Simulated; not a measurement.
# Nb: from a guess to a relaxed structure

Where does this trial cell of Nb go when cell and atoms are let free?

Method: DFT PBE, scalar-relativistic, plane waves, PAW.

**Measured values to compare with.**

In body-centred cubic niobium, a metal bound largely by its 4d electrons, each atom has eight nearest neighbours and six more one cell edge away. X-ray diffraction on annealed rolled foil gives that edge as a = 3.301 Å [3]. EXAFS on an 8 µm foil treated in vacuum at 900 °C puts the two shells at 2.850 ± 0.005 and 3.289 ± 0.007 Å [1]. The second distance is 0.012 Å below the diffraction edge; vibration across the bond would lengthen an EXAFS distance, so it does not explain the difference. A static lattice should be smaller than one at room temperature, by roughly 0.005 Å from thermal expansion and a little more from zero-point motion.

The metallic Nb 3d₅/₂ level lies at 202.5 eV at 473 K, fitted as a weak component beneath native oxide [2].

The superconducting transition was measured here on films. Resistance gives 7.5 K for a sputtered layer on NbP, against a quoted bulk value of 9.3 K [4], and 8.36 ± 0.03 K for a film on sapphire with the radiation shield closed, or 8.00 K with it open [5]; the sensor sat near the sample and not on the film, so these two readings differ through thermometry rather than through the film itself. The quality factor of a niobium-coated microwave cavity indicates 9 K [6]. Disorder and dissolved oxygen, which both lower the transition temperature, may contribute to the film values below that of the bulk.

Sources

[1] "High-temperature treatments of niobium under high vacuum, dilute air- and nitro­gen-atmospheres as investigated by in situ X-ray absorption spectroscopy" (2021, doi:10.1107/S1600577520013557)
[2] "Selective thermal evolution of native oxide layer in Nb and Nb3Sn-coated SRF grade Nb: An in-situ angular XPS study" (2023, arXiv:2304.06112)
[3] "Mössbauer and X-ray Studies of Radiation-Induced Processes in Nb–Zr Alloys Implanted with 57Fe Ions" (2023, doi:10.3390/ma16103813)
[4] "Conductance spectra of (Nb, Pb, In)/NbP -- superconductor/Weyl semimetal junctions" (2019, arXiv:1908.07359)
[5] "Combined Raman spectroscopy and electrical transport measurements in ultra-high vacuum down to 3.7 K" (2024, arXiv:2410.03271)
[6] "Development and characterization of Nb3Sn/Al2O3 superconducting multilayers for particle accelerators" (2021, doi:10.1038/s41598-021-87119-9)

The values used for the comparison:

“On the preparation and electronic properties of clean superconducting Nb(110) surfaces”, 2019, arxiv:1906.07796 quotes, for a bulk crystal of Nb: lattice constant a 3.296 Å.

How close the calculation comes is told below.

### Step 1. Starting point

Symmetry: Im-3m, No. 229, cubic system. Conventional cell: a = 6.560 Å, b = 6.560 Å, c = 6.560 Å, α = 90.00°, β = 90.00°, γ = 90.00°. Nb (site symmetry 4/mmm) has 4 Nb at 3.28 Å as nearest neighbours.

As a file:

```cif
data_structure
_symmetry_space_group_name_H-M 'Im-3m'
_symmetry_Int_Tables_number 229
_cell_length_a 6.5600
_cell_length_b 6.5600
_cell_length_c 6.5600
_cell_angle_alpha 90.000
_cell_angle_beta 90.000
_cell_angle_gamma 90.000
_cell_volume 282.30
loop_
_atom_site_label
_atom_site_type_symbol
_atom_site_symmetry_multiplicity
_atom_site_Wyckoff_symbol
_atom_site_fract_x
_atom_site_fract_y
_atom_site_fract_z
_atom_site_occupancy
Nb1 Nb 6 b 0.00000 0.50000 0.00000 1
```

A structure generator made this guess: 4-connected net of one element (Im-3m, No. 229). Lengths come from tabulated atomic sizes and are only a guess.

### Step 2. Probe: one point on a coarse mesh

File input.yaml:

```yaml
crystal:
  lattice:
    - [-3.28, 3.28, 3.28]
    - [3.28, -3.28, 3.28]
    - [3.28, 3.28, -3.28]
  atoms:
    - { symbol: Nb, position: [0.5, 0.0, 0.5] }
    - { symbol: Nb, position: [0.5, 0.5, 0.0] }
    - { symbol: Nb, position: [0.0, 0.5, 0.5] }
basis:
  ecutwfc: 420
kpoints:
  mp_grid: { grid: [4, 4, 4] }
hamiltonian:
  xc: pbe
scf:
  occupations: { method: gaussian, width: 0.1 }
  lower_state_search: "off"
output:
  forces: true
  stress: true
  eigenvalues: true
```

Started as:

```sh
dft run input.yaml --threads 1 --pin off --max-ram 2560MiB --backend cpu --events-out ev --progress --plain --runs-dir out
```

What it wrote, shortened:

```text
[...]
SCF converged after 8 iterations
Free energy (F): -13644.829581 eV
[...]
E sigma→0 (E₀):  -13644.788033 eV
Entropy (-TS):   -0.083095 eV (-27.698 meV/atom)
Fermi energy:    4.764577 eV
[...]
--- Forces (eV/Å), atoms counted from 1 ---
  atom   1  Nb     0.00000000     0.00000000     0.00000000
  atom   2  Nb     0.00000000    -0.00000000     0.00000000
  atom   3  Nb    -0.00000000    -0.00000000     0.00000000
[...]
--- Stress (GPa, compression-positive) ---
      -17.647904      -0.000000       0.000000
        0.000000     -17.647904       0.000000
        0.000000      -0.000000     -17.647904
  P = ⅓ Tr σ = -17.6479 GPa (-176.479 kbar)
--- Band table (eV; the first three rows and the last of 8) ---
  k-point 0: bands = ["-50.8947", "-50.8673", "-50.8673", "-27.0749", "-27.0749", "-27.0749", "-26.8612", "-26.8612", "-26.8612", "-26.6315", "-26.6315", "-26.6315", "1.2138", "3.4844", "3.4844", "3.5074", "3.5074", "3.5074", "4.3531", "5.7554", "5.7554", "5.7554", "5.8239", "5.8239"]
[...]
```

Run time: 1.6 s. Hardware: 1 thread of Arm Neoverse V1, shared host; peak memory 0.33 GiB.

Read-out: pressure -17.6 GPa, largest force 0.00 eV/Å, gap on this mesh none (metal). A cheap, loose relaxation comes first.

(Part 1 of 3 ends here.)
